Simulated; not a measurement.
# Bi2Te3 (R-3m): all-electron LAPW single point, by script

Wanted for Bi2Te3 (R-3m): an all-electron LAPW single point.

All numbers are computed with the Python package of the program. Level of theory: DFT PBE, all-electron LAPW.

**Experimental background.**

From “Metavalently bonded tellurides: the essence of improved thermoelectric performance in elemental Te”, 2024, pmc:11014947, for a ceramic of Bi2Te3 at 300 K: band gap 0.14 eV (indirect).

The runs below are set against these values where they give the same quantity.

## Step 1: Starting point

Symmetry: R-3m, No. 166, trigonal system. The conventional cell has a = 4.386 Å, b = 4.386 Å, c = 30.497 Å, α = 90.00°, β = 90.00°, γ = 120.00°. Bi (site symmetry 3m) has 6 Te at 3.07 to 3.25 Å as nearest neighbours. Te (site symmetry -3m) has 6 Bi at 3.25 Å as nearest neighbours. Te (site symmetry 3m) has 3 Bi at 3.07 Å as nearest neighbours.

The script holds or builds the structure itself.

## Step 2: Script

Contents of run_lapw.py:

```python
"""All-electron LAPW single point of Bi2Te3."""

import dft as az


def main() -> None:
    bi2te3 = (
        az.Lattice.of((2.193, 1.266129, 10.165667), (-2.193, 1.266129, 10.165667), (0.0, -2.532258, 10.165667))
        .atom("Bi", (0.4, 0.4, 0.4))
        .atom("Bi", (0.6, 0.6, 0.6))
        .atom("Te", (0.0, 0.0, 0.0))
        .atom("Te", (0.2095, 0.2095, 0.2095))
        .atom("Te", (0.7905, 0.7905, 0.7905))
    )

    calculation = (
        bi2te3.calculation()
        .functional("pbe")
        .kpoints(6, 6, 6, center="gamma")  # sampling of the Brillouin zone
        .occupations(az.OccupationsMethod.FIXED)  # whole-number filling, right only where there is a gap
        .pseudopotentials("all_electron", lapw=True)
        .band_table()  # levels at the mesh points
    )
    res = calculation.run()
    r = res.report

    print("%-22s %14.5f eV" % ("F = E - TS", r["free_energy_ev"]))
    print("%-22s %14.5f eV" % ("E", r["internal_energy_ev"]))
    print("%-22s %14.5f eV" % ("Harris-Foulkes", r["harris_foulkes_ev"]))
    print("%-22s %14.5f eV" % ("Fermi level", r["fermi_energy_ev"]))

    edges = r.get("band_edges_ev")
    if edges:
        print(f"band edges on the mesh: {edges[0]:.3f} and {edges[1]:.3f} eV, gap {edges[1] - edges[0]:.3f} eV")
    else:
        print("no band edges reported (a metal, or a gap too narrow for this smearing); Fermi level", round(r["fermi_energy_ev"], 3), "eV")

    errors = r["lapw_basis_errors"]
    print(f"estimated basis error {1000 * errors['total_ev_per_atom']:.3f} meV/atom, target {1000 * errors['basis_error_target_ev_per_atom']:.3f}")
    for sphere in errors["spheres"]:
        print(f"  {sphere['species']:2s} muffin-tin radius {sphere['muffin_tin_radius_ang']:.3f} A, core shells {sphere['core_shells']}")


if __name__ == "__main__":
    main()
```

## Step 3: The calls as engine input

The package turns the script's settings into the engine's input:

```yaml
crystal:
  lattice:
    - [2.193, 1.266129, 10.165667]
    - [-2.193, 1.266129, 10.165667]
    - [0.0, -2.532258, 10.165667]
  atoms:
    - { symbol: Bi, position: [0.4, 0.4, 0.4] }
    - { symbol: Bi, position: [0.6, 0.6, 0.6] }
    - { symbol: Te, position: [0.0, 0.0, 0.0] }
    - { symbol: Te, position: [0.2095, 0.2095, 0.2095] }
    - { symbol: Te, position: [0.7905, 0.7905, 0.7905] }
kpoints:
  mp_grid:
    grid: [6, 6, 6]
    shift: [0.0, 0.0, 0.0]
hamiltonian:
  xc: pbe
  pseudopotentials:
    kind: all_electron
    lapw: {}
scf:
  occupations:
    method: fixed
output:
  eigenvalues: true
```

## Step 4: Launch

Started as:

```console
$ python run_lapw.py
```

Standard output:

```text
F = E - TS             -1726066.18986 eV
E                      -1726066.18986 eV
Harris-Foulkes         -1726066.18986 eV
Fermi level                  12.03835 eV
band edges on the mesh: 12.038 and 12.330 eV, gap 0.292 eV
estimated basis error 0.115 meV/atom, target 0.250
  Te muffin-tin radius 1.513 A, core shells 6
  Bi muffin-tin radius 1.561 A, core shells 9
```

Run time: 2 min. Hardware: 1 thread of Arm Neoverse V1, shared host; peak memory 0.92 GiB.

Lines on the test bed's own set-up are left out of the output.

## Step 5: The run's own record

The report of the run holds:

```csv
item,value
SCF cycles in all,10
k-points solved,32
plane waves,1411
bands,88
valence electrons,146
free energy (eV),-1726066.18986
Fermi level (eV),12.038
"lowest empty less highest filled level on the mesh, by band count (eV)",0.292
```

## Step 6: What came out

| quantity | value |
| --- | --- |
| free energy | -1726066.1899 eV (-345213.2380 eV/atom) |
| gap on the mesh | 0.29 eV |

What this shows: On the mesh the gap is 0.29 eV; the true edges may lie between its points. A measured gap of Bi2Te3 is 0.14 eV (indirect; 300 K; ceramic; “Metavalently bonded tellurides: the essence of improved thermoelectric performance in elemental Te”, 2024, pmc:11014947); the calculated 0.29 eV misses it by +108.5 %. 2 values of this kind are on record (0.14 to 0.17 eV); this one was drawn at random. No excitons or temperature enter the calculation. Notes:
- All-electron totals depend on functional, relativistic treatment and basis; only differences at equal settings carry meaning.
- Spin-orbit coupling, left out here, can change this gap by several tenths of an eV, and inverted bands can meet off the mesh.
- An absolute Fermi energy rests on an arbitrary zero of the periodic potential and has no direct meaning.
- Levels are Kohn-Sham eigenvalues on this mesh, without spin-orbit coupling.
